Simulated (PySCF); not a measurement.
**GeH2Cl (SMILES [Cl][GeH2]) at U-wB97X-V/STO-3G**

What is the vertical ionisation energy of GeH2Cl at U-wB97X-V/STO-3G? 

Program for the calculation: PySCF 2.14.0.

7 further runs of the same task are left out: 7 set aside as unsound or not needed.

### Step 1. The structure to begin with

The species is GeH2Cl (4 atoms), meant as a doublet with charge 0. SMILES: `[Cl][GeH2]`. The shape is that of a PBE0-D4/def2-TZVP optimisation.

Bond lengths: Cl1–Ge2 2.156 Å, Ge2–H3 1.546 Å, Ge2–H4 1.546 Å. Angles: Cl1–Ge2–H3 106.8°, Cl1–Ge2–H4 106.8°, H3–Ge2–H4 112.3°.

### Step 2. A single-point energy at U-wB97X-V/STO-3G

Contents of calc.py:

```python
from pyscf import gto, dft

system = gto.M(
    atom='''
Cl    -1.562900     0.305200     0.993500
Ge     0.106700    -0.451100    -0.141600
H      0.072700     0.259600    -1.514200
H      1.383400    -0.113700     0.662300
''',
    basis='sto-3g',
    verbose=4,
    spin=1,
    max_memory=1860,
)

mf = dft.UKS(system, xc='wb97x-v')
mf.grids.level = 5
mf.nlcgrids.level = 1
mf.conv_tol = 1e-10
mf.kernel()
if not mf.converged:
    mf = mf.newton().run(mf.mo_coeff, mf.mo_occ)

etot = mf.e_tot
print('E = %.10f Eh' % etot)
```

Launch:

```
$ OMP_NUM_THREADS=1 python calc.py
```

The program printed:

```text
PySCF version 2.14.0

[INPUT] num. atoms = 4
[INPUT] num. electrons = 51
[INPUT] charge = 0
[INPUT] spin (= nelec alpha-beta = 2S) = 1
[INPUT] symmetry False subgroup None
[INPUT] Mole.unit = angstrom
[INPUT] Symbol           X                Y                Z      unit          X                Y                Z       unit  Magmom
[INPUT]  1 Cl    -1.562900000000   0.305200000000   0.993500000000 AA   -2.953452960083   0.576744413217   1.877442904755 Bohr   0.0
[INPUT]  2 Ge     0.106700000000  -0.451100000000  -0.141600000000 AA    0.201633777491  -0.852455454791  -0.267585219238 Bohr   0.0
[INPUT]  3 H      0.072700000000   0.259600000000  -1.514200000000 AA    0.137383089256   0.490572901937  -2.861423297816 Bohr   0.0
[INPUT]  4 H      1.383400000000  -0.113700000000   0.662300000000 AA    2.614247120723  -0.214861860363   1.251565612299 Bohr   0.0

nuclear repulsion = 161.647276340246
number of shells = 15
number of NR pGTOs = 87
number of NR cGTOs = 29
basis = sto-3g
ecp = {}

******** <class 'pyscf.dft.uks.UKS'> ********
method = UKS
initial guess = minao
damping factor = 0
level_shift factor = 0
DIIS = <class 'pyscf.scf.diis.CDIIS'>
diis_start_cycle = 1
diis_space = 8
diis_damp = 0
SCF conv_tol = 1e-10
SCF conv_tol_grad = None
SCF max_cycles = 50
direct_scf = True
direct_scf_tol = 1e-13
number electrons alpha = 26  beta = 25
XC library pyscf.dft.libxc version 7.0.0
    S. Lehtola, C. Steigemann, M. J.T. Oliveira, and M. A.L. Marques.,  SoftwareX 7, 1–5 (2018)
XC functionals = wb97x-v
    N. Mardirossian and M. Head-Gordon.,  Phys. Chem. Chem. Phys. 16, 9904-9924 (2014)
radial grids:
    Treutler-Ahlrichs [JCP 102, 346 (1995); DOI:10.1063/1.469408] (M4) radial grids

becke partition: Becke, JCP 88, 2547 (1988); DOI:10.1063/1.454033
pruning grids: <function nwchem_prune>
grids dens level: 5
symmetrized grids: False
atomic radii adjust function: <function treutler_atomic_radii_adjust>
** Following is NLC and NLC Grids **
NLC functional = wb97x-v
radial grids:
    Treutler-Ahlrichs [JCP 102, 346 (1995); DOI:10.1063/1.469408] (M4) radial grids

becke partition: Becke, JCP 88, 2547 (1988); DOI:10.1063/1.454033
pruning grids: <function nwchem_prune>
grids dens level: 1
symmetrized grids: False
atomic radii adjust function: <function treutler_atomic_radii_adjust>
small_rho_cutoff = 0
Set gradient conv threshold to 1e-05
tot grids = 134864
tot grids = 18680
init E= -2506.3698408048
[... the frontier-level lines of each cycle are left out ...]


cycle= 1 E= -2509.18292341472  delta_E= -2.81  |g|= 0.225  |ddm|= 1.64
cycle= 2 E= -2509.22430926992  delta_E= -0.0414  |g|= 0.0432  |ddm|= 0.504
cycle= 3 E= -2509.22612122302  delta_E= -0.00181  |g|= 0.0117  |ddm|= 0.0884
cycle= 4 E= -2509.22648972863  delta_E= -0.000369  |g|= 0.00507  |ddm|= 0.0523
cycle= 5 E= -2509.22655523965  delta_E= -6.55e-05  |g|= 0.00236  |ddm|= 0.0184
cycle= 6 E= -2509.22659214334  delta_E= -3.69e-05  |g|= 0.00107  |ddm|= 0.0186
cycle= 7 E= -2509.22660163212  delta_E= -9.49e-06  |g|= 0.000507  |ddm|= 0.0107
cycle= 8 E= -2509.22660364495  delta_E= -2.01e-06  |g|= 8.96e-05  |ddm|= 0.00651
cycle= 9 E= -2509.22660368436  delta_E= -3.94e-08  |g|= 2.81e-05  |ddm|= 0.000926
cycle= 10 E= -2509.22660368662  delta_E= -2.25e-09  |g|= 1.07e-05  |ddm|= 0.000144
cycle= 11 E= -2509.22660368735  delta_E= -7.35e-10  |g|= 5.86e-06  |ddm|= 8e-05
cycle= 12 E= -2509.22660368766  delta_E= -3.13e-10  |g|= 3.19e-06  |ddm|= 5.63e-05
cycle= 13 E= -2509.22660368777  delta_E= -1.05e-10  |g|= 5.99e-07  |ddm|= 5.18e-05
cycle= 14 E= -2509.22660368778  delta_E= -9.09e-12  |g|= 1.19e-07  |ddm|= 7.6e-06
Extra cycle  E= -2509.22660368777  delta_E= 9.55e-12  |g|= 6.79e-08  |ddm|= 4.68e-07
converged SCF energy = -2509.22660368777  <S^2> = 0.75073082  2S+1 = 2.0007307
E = -2509.2266036878 Eh
```

It took 27 s on 1 thread of Arm Neoverse V1, shared host; peak memory 0.24 GiB.

### Step 3. The singlet cation, same level

Contents of input.xyz:

```xyz
4

Cl    -1.562900     0.305200     0.993500
Ge     0.106700    -0.451100    -0.141600
H      0.072700     0.259600    -1.514200
H      1.383400    -0.113700     0.662300
```

Contents of job.py:

```python
from pyscf import gto, dft

molecule = gto.M(
    atom='input.xyz',
    charge=1,
    spin=0,
    basis='sto-3g',
    verbose=3,
    max_memory=1860,
)

ks = dft.RKS(molecule)
ks.xc = 'wb97x-v'
ks.nlcgrids.level = 1
ks.grids.level = 5
ks.conv_tol = 1e-10
ks.kernel()
if not ks.converged:
    ks = ks.newton().run(ks.mo_coeff, ks.mo_occ)

e_tot = ks.e_tot
print('E(%s) = %.9f' % ('WB97X-V', e_tot))
```

Launch:

```
$ OMP_NUM_THREADS=1 python job.py
```

The program printed:

```text
converged SCF energy = -2508.95302496376
E(WB97X-V) = -2508.953024964
```

Run time: 21 s. Hardware: 1 thread of Arm Neoverse V1, shared host; peak memory 0.24 GiB.

### Step 4. What came out

Level: U-wB97X-V/STO-3G.

| quantity | value |
| --- | --- |
| doublet GeH2Cl: total energy | -2509.22660 Eh |
| doublet GeH2Cl: dipole moment | 2.69 D |
| doublet GeH2Cl: HOMO energy (highest over α and β) | -6.78 eV |
| doublet GeH2Cl: LUMO energy (lowest over α and β) | 1.44 eV |
| doublet GeH2Cl: ⟨S²⟩ | 0.751 |
| singlet cation: total energy | -2508.95302 Eh |
| singlet cation: HOMO energy | -16.38 eV |
| singlet cation: LUMO energy | -8.00 eV |
| singlet cation: HOMO–LUMO gap | 8.38 eV |
| vertical ionisation energy (to the singlet cation) | 7.444 eV |

**Reading.** The vertical ionisation energy comes to 7.44 eV (172 kcal/mol). Only the singlet of the ionised species was computed; a triplet could lie lower. In a minimal basis such a difference can be off by several eV, whatever the method.
